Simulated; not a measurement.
# GaAs (triplet): the correlation ladder, aug-cc-pVTZ

How much of the correlation energy of GaAs (triplet) does each wave-function method recover here?

The runs use an electronic-structure code, Gaussian basis; aug-cc-pVTZ, core rule «outside noble gas», up to 28 orbitals frozen.

To be run: UHF; CCSD(T) on ROHF; CCSD(T) on UHF; BCCD(T) on ROHF; CCSDT(Q) on ROHF; CCSDT(Q) on UHF; CASSCF and MRCISD+Q, 8 electrons in 8 orbitals; CASSCF and NEVPT4(SD), 8 electrons in 8 orbitals; CASSCF and NEVPT2, 8 electrons in 8 orbitals.

5 further runs of the same task are left out: 5 set aside as unsound or not needed. Runs told in other sessions of the task aren't counted.

## Step 1: The system

The geometry is a PBE0/def2-TZVPD stationary point (not a proven minimum) of the parent state, kept for this charge and spin. No spin-orbit coupling is included. The filled d shell of Ga, As may be among the frozen orbitals whatever the setting's name suggests.

2 atoms, charge 0, spin multiplicity 3.

Atoms are counted from 1 here; the program's logs count them from 0.

Bond lengths: Ga1–As2 2.222 Å.

In the tables R marks a restricted open-shell determinant and U an unrestricted one; 'valence' is the active space of 8 electrons in 8 orbitals; energies count from the table's Hartree-Fock row.

## Step 2: UHF

in.yaml reads:

```yaml
crystal:
  periodic: [false, false, false]
  atoms:
    - {symbol: Ga, position_ang: [0.000000, 0.000000, 0.000000]}
    - {symbol: As, position_ang: [0.000000, 0.000000, 2.222300]}
basis:
  gaussian: {orbitals: aug-cc-pVTZ}
magnetization: {spin_polarized: true, initial_magnetization: 2}
hamiltonian: {xc: hf}
output: {orbitals: {seedname: orbitals}}
```

Launch:

```console
$ dft run in.yaml --threads 1 --pin off --events-out ev --progress --plain --max-ram 2816MiB --backend cpu
```

Output:

```text
Functional definition: HF
  name "HF"
  cite "Fock, Z. Phys. 61, 126 (1930) doi:10.1007/BF01340294"
  parent pbe
  exchange = exact_x
  correlation = 0
762 factors; integrals over basis functions are off by at most 1.1e-3 eV
mean field evaluation 1: about -113130.7418 eV, gradient 8.2e0 eV
mean field evaluation 2: about -113130.7630 eV, gradient 8.2e0 eV
mean field evaluation 4: about -113131.5138 eV, gradient 1.6e0 eV
mean field evaluation 8: about -113131.5589 eV, gradient 2.2e-1 eV
mean field evaluation 16: about -113131.5619 eV, gradient 5.4e-1 eV
mean field evaluation 32: about -113131.6216 eV, gradient 8.4e-6 eV
mean field evaluation 64: about -113131.0830 eV, gradient 4.5e0 eV
mean field evaluation 96: about -113131.2952 eV, gradient 2.6e0 eV
mean field evaluation 128: about -113127.4168 eV, gradient 6.8e0 eV
mean field evaluation 160: about -113131.6095 eV, gradient 1.0e-1 eV
mean field evaluation 192: about -113131.3302 eV, gradient 5.0e0 eV
mean field -113131.62158820 eV, -4157.5104099989 hartree, gradient 8.4e-6 eV, S^2 2.194395; 5 other end points of the search recorded, 0 dependent functions left out
reference -113131.62158820 eV, -4157.5104099989 hartree; 33, 31 occupied and 85, 87 virtual orbitals, 762 factors
Total energy: -113131.62158820 eV, -4157.5104099989 hartree
```

It took 19 s on 1 thread of AMD EPYC 7R13, shared host; peak memory 0.33 GiB.

From the report: ⟨S²⟩ of the determinant 2.194 (pure triplet: 2.00).

## Step 3: CCSD(T) on ROHF

in.yaml reads:

```yaml
crystal:
  periodic: [false, false, false]
  atoms:
    - {symbol: Ga, position_ang: [0.000000, 0.000000, 0.000000]}
    - {symbol: As, position_ang: [0.000000, 0.000000, 2.222300]}
basis:
  gaussian: {orbitals: aug-cc-pVTZ}
magnetization: {spin_polarized: false, initial_magnetization: 2}
correlation: {method: ccsd_t, electrons: outside_noble_gas}
output: {forces: true}
```

Launch:

```console
$ dft run in.yaml --threads 2 --pin off --events-out ev --progress --plain --max-ram 16896MiB --backend cuda --devices 0, --max-vram 18GiB
```

Output:

```text
Functional definition: HF
  name "HF"
  cite "Fock, Z. Phys. 61, 126 (1930) doi:10.1007/BF01340294"
  parent pbe
  exchange = exact_x
  correlation = 0
762 factors; integrals over basis functions are off by at most 1.1e-3 eV
mean field evaluation 1: about -113130.7787 eV, gradient 8.7e0 eV
mean field evaluation 2: about -113130.7999 eV, gradient 8.7e0 eV
mean field evaluation 4: about -113131.3146 eV, gradient 1.2e0 eV
mean field evaluation 8: about -113131.3285 eV, gradient 1.8e-1 eV
mean field evaluation 16: about -113130.7786 eV, gradient 8.7e0 eV
mean field evaluation 32: about -113131.3311 eV, gradient 2.0e-3 eV
mean field evaluation 64: about -113130.1805 eV, gradient 1.3e1 eV
mean field evaluation 96: about -113131.3479 eV, gradient 3.7e-1 eV
mean field evaluation 128: about -113125.1211 eV, gradient 2.0e1 eV
mean field evaluation 160: about -113127.9142 eV, gradient 7.6e-3 eV
mean field evaluation 192: about -113124.9058 eV, gradient 1.7e0 eV
mean field evaluation 224: about -113126.9050 eV, gradient 2.2e-3 eV
mean field evaluation 256: about -113128.1435 eV, gradient 2.8e-2 eV
mean field evaluation 288: about -113127.6707 eV, gradient 2.8e0 eV
mean field evaluation 320: about -113131.4250 eV, gradient 1.6e-3 eV
mean field evaluation 352: about -113127.9142 eV, gradient 2.6e-3 eV
mean field evaluation 384: about -113126.9050 eV, gradient 5.5e-3 eV
mean field evaluation 416: about -113128.1403 eV, gradient 2.1e-1 eV
mean field -113131.42503765 eV, -4157.5031868996 hartree, gradient 3.5e-6 eV, S^2 2.000000; 12 other end points of the search recorded, 0 dependent functions left out
mean field evaluation 448: about -113131.5590 eV, gradient 2.2e-1 eV
mean field evaluation 480: about -113131.6162 eV, gradient 1.1e-1 eV
mean field evaluation 512: about -113131.5613 eV, gradient 9.8e-5 eV
determinant -113131.42503765 eV, -4157.5031868996 hartree, with singles and doubles -113136.03063396 eV, -4157.6724394422 hartree
determinant -113131.33108009 eV, -4157.4997340228 hartree, with singles and doubles -113136.30591487 eV, -4157.6825558291 hartree
determinant -113128.14352109 eV, -4157.3825933904 hartree, with singles and doubles -113133.26071886 eV, -4157.5706469398 hartree
determinant -113127.91417974 eV, -4157.3741652510 hartree, with singles and doubles -113133.06320800 eV, -4157.5633885496 hartree
determinant -113131.42503765 eV, -4157.5031868996 hartree, with singles and doubles -113135.97053519 eV, -4157.6702308531 hartree
determinant -113131.33108009 eV, -4157.4997340228 hartree, with singles and doubles -113136.23996453 eV, -4157.6801321988 hartree
mean field evaluation 544: about -113131.3311 eV, gradient 1.8e-6 eV
28 core orbitals not correlated: weight in the atoms' cores, before any rotation towards them, 0.997 or more for the frozen orbitals, at most 0.003 for the correlated occupied ones
reference -113131.33108009 eV, -4157.4997340228 hartree; 5, 3 occupied and 85, 87 virtual orbitals, 762 factors
second order -4.25235797 eV of doubles, -0.11721954 eV of singles
cycle   1  -4.90888556 eV  change   -1.1e-6 eV  update   1.6e-4
cycle   2  -4.90888572 eV  change   -1.6e-7 eV  update   2.5e-5
cycle   3  -4.90888589 eV  change   -1.7e-7 eV  update   8.3e-6
cycle   4  -4.90888608 eV  change   -1.9e-7 eV  update   4.7e-6
cycle   5  -4.90888616 eV  change   -7.2e-8 eV  update   2.3e-6
cycle   6  -4.90888620 eV  change   -4.6e-8 eV  update   9.8e-7
cycle   7  -4.90888617 eV  change    3.1e-8 eV  update   4.9e-7
cycle   8  -4.90888626 eV  change   -8.5e-8 eV  update   3.8e-7
cycle   9  -4.90888624 eV  change    2.0e-8 eV  update   3.5e-7
cycle   1  -4.90888755 eV  update   3.9e-7
cycle   2  -4.90888793 eV  change   -3.8e-7 eV  update   3.3e-7
cycle   3  -4.90888794 eV  change   -1.3e-8 eV  update   3.3e-7
cycle   4  -4.90888795 eV  change   -9.0e-9 eV  update   3.3e-7
cycle   5  -4.90888792 eV  change    2.9e-8 eV  update   3.2e-7
cycle   6  -4.90888794 eV  change   -1.7e-8 eV  update   3.1e-7
cycle   7  -4.90888802 eV  change   -7.6e-8 eV  update   3.0e-7
cycle   8  -4.90888795 eV  change    7.0e-8 eV  update   2.1e-7
cycle   9  -4.90888795 eV  change   -8.1e-9 eV  update   9.5e-8
perturbative correction -0.29319554 eV, -0.0107747375 hartree
the calculation of the forces begins
Total energy: -113136.53316358 eV, -4157.6909070652 hartree
Atom 0 at     0.000000     0.000000     0.000000 Å, force     0.000000     0.000000    -1.915835 eV/Å
Atom 1 at     0.000000     0.000000     2.222300 Å, force    -0.000000    -0.000000     1.915835 eV/Å
Dipole moment:    -0.000000    -0.000000    -0.379770 e Å
```

It took 8 s on 1 × H100 (card shared with other runs) with 2 threads of AMD EPYC 7R13, shared host; peak host memory 1.1 GiB.

From the report: correlation -5.2021 eV; T1 0.029; largest double amplitude 0.05.

## Step 4: CCSD(T) on UHF

Changes to in.yaml since step 3:

```diff
@@ -7,3 +7,3 @@
   gaussian: {orbitals: aug-cc-pVTZ}
-magnetization: {spin_polarized: false, initial_magnetization: 2}
+magnetization: {spin_polarized: true, initial_magnetization: 2}
 correlation: {method: ccsd_t, electrons: outside_noble_gas}
```

Launched as before.

Output:

```text
Functional definition: HF
  name "HF"
  cite "Fock, Z. Phys. 61, 126 (1930) doi:10.1007/BF01340294"
  parent pbe
  exchange = exact_x
  correlation = 0
762 factors; integrals over basis functions are off by at most 1.1e-3 eV
mean field evaluation 1: about -113130.7418 eV, gradient 8.2e0 eV
mean field evaluation 2: about -113130.7630 eV, gradient 8.2e0 eV
mean field evaluation 4: about -113131.5135 eV, gradient 1.6e0 eV
mean field evaluation 8: about -113131.5589 eV, gradient 2.2e-1 eV
mean field evaluation 16: about -113131.5619 eV, gradient 5.4e-1 eV
mean field evaluation 32: about -113131.3302 eV, gradient 5.0e0 eV
mean field evaluation 64: about -113131.5512 eV, gradient 8.8e-1 eV
mean field evaluation 96: about -113131.5837 eV, gradient 4.1e-1 eV
mean field evaluation 128: about -113131.6214 eV, gradient 6.4e-2 eV
mean field evaluation 160: about -113130.7628 eV, gradient 8.2e0 eV
mean field evaluation 192: about -113131.5240 eV, gradient 5.4e-1 eV
mean field evaluation 224: about -113131.6114 eV, gradient 9.1e-2 eV
mean field evaluation 256: about -113129.6335 eV, gradient 4.3e-4 eV
mean field evaluation 288: about -113129.0794 eV, gradient 6.3e-1 eV
mean field evaluation 320: about -113127.4134 eV, gradient 7.9e0 eV
mean field evaluation 352: about -113131.5616 eV, gradient 1.9e-2 eV
mean field evaluation 384: about -113129.6336 eV, gradient 3.8e-2 eV
mean field evaluation 416: about -113129.2559 eV, gradient 5.4e-3 eV
mean field evaluation 448: about -113128.2075 eV, gradient 7.8e-1 eV
mean field evaluation 480: about -113128.4360 eV, gradient 2.3e0 eV
mean field evaluation 512: about -113128.4447 eV, gradient 1.7e0 eV
mean field evaluation 544: about -113127.8490 eV, gradient 2.4e0 eV
mean field evaluation 576: about -113128.1973 eV, gradient 1.1e1 eV
mean field evaluation 608: about -113128.1665 eV, gradient 4.3e-2 eV
mean field evaluation 640: about -113128.1664 eV, gradient 2.0e-3 eV
mean field evaluation 672: about -113125.2853 eV, gradient 1.0e1 eV
mean field evaluation 704: about -113131.5608 eV, gradient 1.3e-1 eV
mean field evaluation 736: about -113129.2556 eV, gradient 9.9e-2 eV
mean field evaluation 768: about -113129.7252 eV, gradient 4.5e0 eV
mean field evaluation 800: about -113128.0603 eV, gradient 1.0e0 eV
mean field evaluation 832: about -113131.5583 eV, gradient 1.5e-1 eV
mean field evaluation 864: about -113129.2095 eV, gradient 2.8e-1 eV
mean field -113131.62158820 eV, -4157.5104099989 hartree, gradient 6.8e-6 eV, S^2 2.194395; 19 other end points of the search recorded, 0 dependent functions left out
determinant -113131.62158820 eV, -4157.5104099989 hartree, with singles and doubles -113136.13746860 eV, -4157.6763655428 hartree
determinant -113131.56161569 eV, -4157.5082060499 hartree, with singles and doubles -113136.32210400 eV, -4157.6831507686 hartree
determinant -113131.56128220 eV, -4157.5081937946 hartree, with singles and doubles -113136.03678418 eV, -4157.6726654585 hartree
determinant -113129.63354889 eV, -4157.4373509018 hartree, with singles and doubles -113133.50209082 eV, -4157.5795171958 hartree
determinant -113129.25594970 eV, -4157.4234743876 hartree, with singles and doubles -113133.41367103 eV, -4157.5762678282 hartree
determinant -113128.61871322 eV, -4157.4000563790 hartree, with singles and doubles -113133.17025321 eV, -4157.5673223883 hartree
determinant -113128.25174366 eV, -4157.3865704965 hartree, with singles and doubles -113133.08605599 eV, -4157.5642281978 hartree
determinant -113128.16636192 eV, -4157.3834327752 hartree, with singles and doubles -113133.12773405 eV, -4157.5657598381 hartree
determinant -113131.62158820 eV, -4157.5104099989 hartree, with singles and doubles -113136.20129430 eV, -4157.6787110941 hartree
determinant -113131.56161569 eV, -4157.5082060499 hartree, with singles and doubles -113136.26202922 eV, -4157.6809430613 hartree
determinant -113131.56128220 eV, -4157.5081937946 hartree, with singles and doubles -113135.98316710 eV, -4157.6706950673 hartree
28 core orbitals not correlated: weight in the atoms' cores, before any rotation towards them, 0.997 or more for the frozen orbitals, at most 0.003 for the correlated occupied ones
reference -113131.56161569 eV, -4157.5082060499 hartree; 5, 3 occupied and 85, 87 virtual orbitals, 762 factors
second order -4.06288922 eV of doubles, -0.00000000 eV of singles
cycle   1  -4.70041486 eV  change   -1.3e-6 eV  update   6.1e-6
cycle   2  -4.70041567 eV  change   -8.1e-7 eV  update   4.8e-6
cycle   3  -4.70041636 eV  change   -6.9e-7 eV  update   4.2e-6
cycle   4  -4.70041634 eV  change    1.5e-8 eV  update   3.4e-6
cycle   5  -4.70041630 eV  change    4.2e-8 eV  update   3.1e-6
cycle   6  -4.70041637 eV  change   -7.2e-8 eV  update   2.1e-6
cycle   7  -4.70041607 eV  change    3.0e-7 eV  update   1.0e-6
cycle   8  -4.70041609 eV  change   -1.9e-8 eV  update   3.6e-7
perturbative correction -0.27883339 eV, -0.0102469382 hartree
the calculation of the forces begins
Total energy: -113136.54086517 eV, -4157.6911900933 hartree
Atom 0 at     0.000000     0.000000     0.000000 Å, force    -0.000000    -0.000000    -1.910578 eV/Å
Atom 1 at     0.000000     0.000000     2.222300 Å, force     0.000000     0.000000     1.910578 eV/Å
Dipole moment:    -0.000000    -0.000000    -0.381938 e Å
```

Wall time 12 s (1 × H100 (card shared with other runs) with 2 threads of AMD EPYC 7R13, shared host); peak host memory 1.1 GiB.

From the report: ⟨S²⟩ of the determinant 2.046 (pure triplet: 2.00); correlation -4.9792 eV; T1 0.029; largest double amplitude 0.04.

## Step 5: BCCD(T) on ROHF

in.yaml reads:

```yaml
crystal:
  periodic: [false, false, false]
  atoms:
    - {symbol: Ga, position_ang: [0.000000, 0.000000, 0.000000]}
    - {symbol: As, position_ang: [0.000000, 0.000000, 2.222300]}
basis:
  gaussian: {orbitals: aug-cc-pVTZ}
magnetization: {spin_polarized: false, initial_magnetization: 2}
correlation: {method: bccd_t, electrons: outside_noble_gas}
```

Launched as before.

Output:

```text
Functional definition: HF
  name "HF"
  cite "Fock, Z. Phys. 61, 126 (1930) doi:10.1007/BF01340294"
  parent pbe
  exchange = exact_x
  correlation = 0
762 factors; integrals over basis functions are off by at most 1.1e-3 eV
mean field evaluation 1: about -113130.7787 eV, gradient 8.7e0 eV
mean field evaluation 2: about -113130.7999 eV, gradient 8.7e0 eV
mean field evaluation 4: about -113131.3146 eV, gradient 1.2e0 eV
mean field evaluation 8: about -113131.3285 eV, gradient 1.8e-1 eV
mean field evaluation 16: about -113130.7786 eV, gradient 8.7e0 eV
mean field evaluation 32: about -113131.3311 eV, gradient 2.0e-3 eV
mean field evaluation 64: about -113130.1805 eV, gradient 1.3e1 eV
mean field evaluation 96: about -113131.3479 eV, gradient 3.7e-1 eV
mean field evaluation 128: about -113125.1211 eV, gradient 2.0e1 eV
mean field evaluation 160: about -113127.9142 eV, gradient 7.6e-3 eV
mean field evaluation 192: about -113124.9058 eV, gradient 1.7e0 eV
mean field evaluation 224: about -113126.9050 eV, gradient 2.2e-3 eV
mean field evaluation 256: about -113128.1435 eV, gradient 2.8e-2 eV
mean field evaluation 288: about -113127.6707 eV, gradient 2.8e0 eV
mean field evaluation 320: about -113131.4250 eV, gradient 1.6e-3 eV
mean field evaluation 352: about -113127.9142 eV, gradient 2.6e-3 eV
mean field evaluation 384: about -113126.9050 eV, gradient 5.5e-3 eV
mean field evaluation 416: about -113128.1403 eV, gradient 2.1e-1 eV
mean field -113131.42503765 eV, -4157.5031868996 hartree, gradient 3.5e-6 eV, S^2 2.000000; 12 other end points of the search recorded, 0 dependent functions left out
mean field evaluation 448: about -113131.5590 eV, gradient 2.2e-1 eV
mean field evaluation 480: about -113131.6162 eV, gradient 1.1e-1 eV
mean field evaluation 512: about -113131.5613 eV, gradient 9.8e-5 eV
determinant -113131.42503765 eV, -4157.5031868996 hartree, with singles and doubles -113136.03063396 eV, -4157.6724394422 hartree
determinant -113131.33108009 eV, -4157.4997340228 hartree, with singles and doubles -113136.30591487 eV, -4157.6825558291 hartree
determinant -113128.14352109 eV, -4157.3825933904 hartree, with singles and doubles -113133.26071886 eV, -4157.5706469398 hartree
determinant -113127.91417974 eV, -4157.3741652510 hartree, with singles and doubles -113133.06320800 eV, -4157.5633885496 hartree
determinant -113131.42503765 eV, -4157.5031868996 hartree, with singles and doubles -113135.97053519 eV, -4157.6702308531 hartree
determinant -113131.33108009 eV, -4157.4997340228 hartree, with singles and doubles -113136.23996453 eV, -4157.6801321988 hartree
mean field evaluation 544: about -113131.3311 eV, gradient 1.8e-6 eV
28 core orbitals not correlated: weight in the atoms' cores, before any rotation towards them, 0.997 or more for the frozen orbitals, at most 0.003 for the correlated occupied ones
reference -113131.33108009 eV, -4157.4997340228 hartree; 5, 3 occupied and 85, 87 virtual orbitals, 762 factors
second order -4.25235797 eV of doubles, -0.11721954 eV of singles
cycle   1  -4.90390087 eV  change    5.0e-3 eV  update   1.3e-2
cycle   2  -4.90430492 eV  change   -4.0e-4 eV  update   3.9e-3
cycle   3  -4.90432051 eV  change   -1.6e-5 eV  update   1.7e-3
cycle   4  -4.90356188 eV  change    7.6e-4 eV  update   6.2e-4
cycle   5  -4.90363228 eV  change   -7.0e-5 eV  update   3.7e-4
cycle   6  -4.90362433 eV  change    7.9e-6 eV  update   2.1e-4
cycle   7  -4.90361138 eV  change    1.3e-5 eV  update   9.0e-5
cycle   8  -4.90363007 eV  change   -1.9e-5 eV  update   3.4e-5
cycle   9  -4.90363463 eV  change   -4.6e-6 eV  update   1.5e-5
cycle  10  -4.90363689 eV  change   -2.3e-6 eV  update   7.5e-6
perturbative correction -0.29631105 eV, -0.0108892302 hartree
Total energy: -113136.53102803 eV, -4157.6908285850 hartree
```

Run time: 7.5 s. Hardware: 1 × H100 (card shared with other runs) with 2 threads of AMD EPYC 7R13, shared host; peak host memory 0.85 GiB.

From the report: correlation -5.1999 eV; largest double amplitude 0.04.

(Continued in part 2 of 2.)
